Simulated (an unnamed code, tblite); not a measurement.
# The cluster Zn9H26Se9: which spin state is lowest

Is the singlet the ground state of the cluster Zn9H26Se9? Other spin states are computed and compared level by level.

The runs use the unnamed code, Gaussian basis; as each input shows.

The runs, in order: triplet, at the geometry of the singlet (GFN1-xTB, GFN2-xTB, PBE0-D4/def2-TZVP, PBE-D4/def2-TZVP); the singlet's energies come from earlier runs.

1 further run of the same task is left out (set aside as unsound or not needed). Runs told in other sessions of the task aren't counted.

**1. The structure**

The singlet was relaxed beforehand with PBE-D4/def2-SVP.

44 atoms, charge 0, spin multiplicity 1.

Bond lengths: Se1–Zn2 2.483 Å, Se1–Zn10 2.532 Å, Se1–H19 1.483 Å, Zn2–Se5 2.626 Å, Zn2–H21 1.567 Å, Se3–Zn7 2.577 Å, Se3–H22 1.512 Å, Se3–H23 1.495 Å, Zn4–Se5 2.545 Å, Zn4–Se12 2.604 Å, Zn4–H24 1.639 Å, Zn4–H25 1.639 Å, Se5–Zn6 2.626 Å, Se5–Zn14 2.386 Å, Zn6–Se9 2.482 Å, Zn6–H26 1.567 Å, Zn7–Se8 2.576 Å, Zn7–Se15 2.648 Å and more. Angles: Zn2–Se1–Zn10 108.0°, Zn2–Se1–H19 105.0°, Zn10–Se1–H19 96.4°, Se1–Zn2–Se5 93.2°, Se1–Zn2–H21 129.9°, Se5–Zn2–H21 114.5°, Zn7–Se3–H22 95.1°, Zn7–Se3–H23 89.1°, H22–Se3–H23 88.9°, Se5–Zn4–Se12 96.5°, Se5–Zn4–H24 103.9°, Se5–Zn4–H25 103.9°, Se12–Zn4–H24 108.4°, Se12–Zn4–H25 108.4°, H24–Zn4–H25 130.3°, Zn2–Se5–Zn4 61.6°, Zn2–Se5–Zn6 104.0°, Zn2–Se5–Zn14 119.4° and more.

**2. Triplet at the fixed geometry, GFN1-xTB**

Tight binding, by tblite at 300 K electronic temperature and without a spin-polarisation term:

```python
tblite.interface.Calculator('GFN1-xTB', numbers, positions, charge=0, uhf=2).singlepoint()
```

Energy -1399.8832 eV.

**3. Triplet at the fixed geometry, GFN2-xTB**

Tight binding, by tblite at 300 K electronic temperature and without a spin-polarisation term:

```python
tblite.interface.Calculator('GFN2-xTB', numbers, positions, charge=0, uhf=2).singlepoint()
```

Energy -1276.4110 eV.

**4. Triplet at the fixed geometry, PBE0-D4/def2-TZVP**

Input file in.yaml:

```yaml
crystal:
  periodic: [false, false, false]
  atoms:
    - {symbol: Se, position_ang: [1.288045, -3.287188, -0.906012]}
    - {symbol: Zn, position_ang: [-1.182770, -3.074866, -0.781308]}
    - {symbol: Se, position_ang: [-0.710496, -2.731295, 2.826530]}
    - {symbol: Zn, position_ang: [-1.661825, -0.963160, -2.305065]}
    - {symbol: Se, position_ang: [-1.073006, -0.620338, 0.146887]}
    - {symbol: Zn, position_ang: [-3.252480, 0.511033, -0.784410]}
    - {symbol: Zn, position_ang: [-0.870786, -0.498821, 4.103534]}
    - {symbol: Se, position_ang: [-2.725481, 0.747471, 2.821262]}
    - {symbol: Se, position_ang: [-2.199854, 2.755409, -0.913105]}
    - {symbol: Zn, position_ang: [2.228846, -2.868517, 1.406766]}
    - {symbol: Zn, position_ang: [2.913574, -0.299426, -3.024149]}
    - {symbol: Se, position_ang: [0.427125, 0.245335, -3.283714]}
    - {symbol: Se, position_ang: [3.158282, -0.490360, -0.557433]}
    - {symbol: Zn, position_ang: [0.994081, 0.569358, 0.073159]}
    - {symbol: Se, position_ang: [1.126188, 0.653708, 2.801944]}
    - {symbol: Zn, position_ang: [1.207581, 2.668368, -3.017398]}
    - {symbol: Se, position_ang: [1.155828, 2.975838, -0.551665]}
    - {symbol: Zn, position_ang: [-1.371823, 3.366486, 1.400788]}
    - {symbol: H, position_ang: [1.547437, -4.747630, -0.928167]}
    - {symbol: H, position_ang: [2.543331, -2.542310, -3.142371]}
    - {symbol: H, position_ang: [-2.237167, -3.992591, -0.072385]}
    - {symbol: H, position_ang: [-1.961318, -3.323481, 3.434989]}
    - {symbol: H, position_ang: [0.076137, -3.298835, 3.964694]}
    - {symbol: H, position_ang: [-1.480022, -2.576428, -2.530420]}
    - {symbol: H, position_ang: [-2.968931, -0.001787, -2.534594]}
    - {symbol: H, position_ang: [-4.576603, 0.056512, -0.080127]}
    - {symbol: H, position_ang: [-0.779704, -0.444273, 5.664198]}
    - {symbol: H, position_ang: [-3.861534, -0.045264, 3.426879]}
    - {symbol: H, position_ang: [-2.832461, 1.712952, 3.958273]}
    - {symbol: H, position_ang: [-0.914752, 3.477453, -3.141568]}
    - {symbol: H, position_ang: [-3.334368, 3.711026, -0.938660]}
    - {symbol: H, position_ang: [3.332457, -3.854062, 1.932290]}
    - {symbol: H, position_ang: [1.379935, -1.610843, 2.012378]}
    - {symbol: H, position_ang: [2.947458, -2.311881, -3.776984]}
    - {symbol: H, position_ang: [3.924596, 0.105915, -4.139785]}
    - {symbol: H, position_ang: [0.375263, 0.218672, -4.769392]}
    - {symbol: H, position_ang: [3.958300, 0.766982, -0.456695]}
    - {symbol: H, position_ang: [2.364081, 0.113504, 3.459693]}
    - {symbol: H, position_ang: [1.277015, 1.996417, 3.458740]}
    - {symbol: H, position_ang: [-0.510305, 3.713851, -3.773835]}
    - {symbol: H, position_ang: [2.072340, 3.334725, -4.130693]}
    - {symbol: H, position_ang: [2.644043, 3.044297, -0.444004]}
    - {symbol: H, position_ang: [-0.712561, 2.004431, 2.016203]}
    - {symbol: H, position_ang: [-1.675094, 4.818114, 1.917129]}
basis:
  gaussian: {orbitals: def2-TZVP, fitting: {mean_field: def2-universal-jkfit}}
magnetization: {spin_polarized: true, initial_magnetization: 2}
hamiltonian: {xc: pbe0, dispersion: d4}
scf: {omitted_lower_state_checks: [starts]}
output: {orbitals: {seedname: orbitals}}
```

Launch:

```
$ dft run in.yaml --threads 11 --pin off --events-out ev --progress --plain --max-ram 110592MiB --backend cuda --devices 0, --max-vram 75GiB
```

Output:

```text
Functional definition: PBE0
  name "PBE0"
  cite "Adamo & Barone, J. Chem. Phys. 110, 6158 (1999) doi:10.1063/1.478522"
  cite "Perdew, Burke & Ernzerhof, Phys. Rev. Lett. 77, 3865 (1996) doi:10.1103/PhysRevLett.77.3865"
  parent pbe
  parameter a = 0.25
  parameter kappa = 0.804
  parameter beta = 0.06672455060314922
  exchange = (1 - a)*pbe_x(kappa = kappa, mu = beta*pi^2/3) + a*exact_x
  correlation = pbe_c(beta = beta)
these checks for a lower state are left out or cut short: starts
5238 factors; integrals over basis functions are off by at most 5.8e-1 eV
mean field evaluation 1: about -1024207.3878 eV, gradient 7.5e1 eV
mean field evaluation 2: about -1024186.6798 eV, gradient 1.5e2 eV
mean field evaluation 4: about -1024218.5717 eV, gradient 9.2e0 eV
mean field evaluation 8: about -1024218.9993 eV, gradient 1.0e0 eV
mean field evaluation 16: about -1024219.0585 eV, gradient 8.5e-2 eV
mean field evaluation 32: about -1024219.0590 eV, gradient 1.2e-2 eV
mean field -1024219.05938899 eV, -37639.3561919322 hartree, gradient 8.8e-6 eV, S^2 2.005948; 0 other end points of the search recorded, 0 dependent functions left out
reference -1024219.05948341 eV, -37639.3561954020 hartree; 302, 300 occupied and 718, 720 virtual orbitals, 5238 factors
Total energy: -1024221.96734516 eV, -37639.4630573506 hartree
Checks for a lower state left out: starts
```

Wall time 58 s (1 × H100 with 11 threads of AMD EPYC 7R13, shared host); peak host memory 1.9 GiB.

From the report: HOMO -2.65 eV, LUMO -6.00 eV (over both spins; with the spin held, an empty level of the minority spin lies below the top filled one); ⟨S²⟩ 2.006 (pure: 2.00).

**5. Triplet at the fixed geometry, PBE-D4/def2-TZVP**

start.molden holds the orbitals of an earlier run on this state, given as this run's starting guess.

in.yaml, as its differences from that of step 4:

```diff
@@ -48,5 +48,5 @@
 basis:
-  gaussian: {orbitals: def2-TZVP, fitting: {mean_field: def2-universal-jkfit}}
+  gaussian: {orbitals: def2-TZVP, fitting: {mean_field: def2-universal-jkfit}, initial_orbitals: start.molden}
 magnetization: {spin_polarized: true, initial_magnetization: 2}
-hamiltonian: {xc: pbe0, dispersion: d4}
+hamiltonian: {xc: pbe, dispersion: d4}
 scf: {omitted_lower_state_checks: [starts]}
```

Same command.

Output:

```text
Functional definition: PBE
  name "PBE"
  cite "Perdew, Burke & Ernzerhof, Phys. Rev. Lett. 77, 3865 (1996) doi:10.1103/PhysRevLett.77.3865"
  parent pbe
  parameter kappa = 0.804
  parameter beta = 0.06672455060314922
  exchange = pbe_x(kappa = kappa, mu = beta*pi^2/3)
  correlation = pbe_c(beta = beta)
these checks for a lower state are left out or cut short: starts
5238 factors; integrals over basis functions are off by at most 5.8e-1 eV
mean field evaluation 1: about -1024194.2118 eV, gradient 2.4e1 eV
mean field evaluation 2: about -1024195.3946 eV, gradient 1.4e0 eV
mean field evaluation 4: about -1024195.5221 eV, gradient 1.0e-1 eV
mean field evaluation 8: about -1024195.5275 eV, gradient 1.6e-1 eV
mean field evaluation 16: about -1024195.5542 eV, gradient 1.1e-2 eV
mean field -1024195.55421214 eV, -37638.4923926153 hartree, gradient 2.3e-6 eV, S^2 2.002413; 0 other end points of the search recorded, 0 dependent functions left out
reference -1024195.55433828 eV, -37638.4923972512 hartree; 302, 300 occupied and 718, 720 virtual orbitals, 5238 factors
Total energy: -1024198.75285383 eV, -37638.6099405295 hartree
Checks for a lower state left out: starts
```

Run time: 18 s. Hardware: 1 × H100 with 11 threads of AMD EPYC 7R13, shared host; peak host memory 1.9 GiB.

From the report: HOMO -2.35 eV, LUMO -6.09 eV (over both spins; with the spin held, an empty level of the minority spin lies below the top filled one); ⟨S²⟩ 2.002 (pure: 2.00).

**6. Triplet less singlet, vertical**

The singlet's energies are those of its earlier runs, whose logs aren't repeated here.

| level | triplet less singlet, vertical (kJ/mol) | time |
| --- | --- | --- |
| GFN1-xTB | +342.0 | – |
| GFN2-xTB | +336.6 | – |
| PBE-D4/def2-TZVP | +353.5 | 22 s |
| PBE0-D4/def2-TZVP | +428.9 | 67 s |

Times add the two runs. Tight binding without a spin term can't rank spin states.

**7. Results**

| quantity | value |
| --- | --- |
| triplet less singlet, vertical, functionals in def2-TZVP | +353.5 (PBE-D4) to +428.9 kJ/mol (PBE0-D4) |

All functionals put the triplet above the singlet, over a spread of 75.4 kJ/mol. The checks for a lower triplet were left out, so another state of that spin may lie lower. These are electronic energies, without zero-point motion, entropy or surroundings.
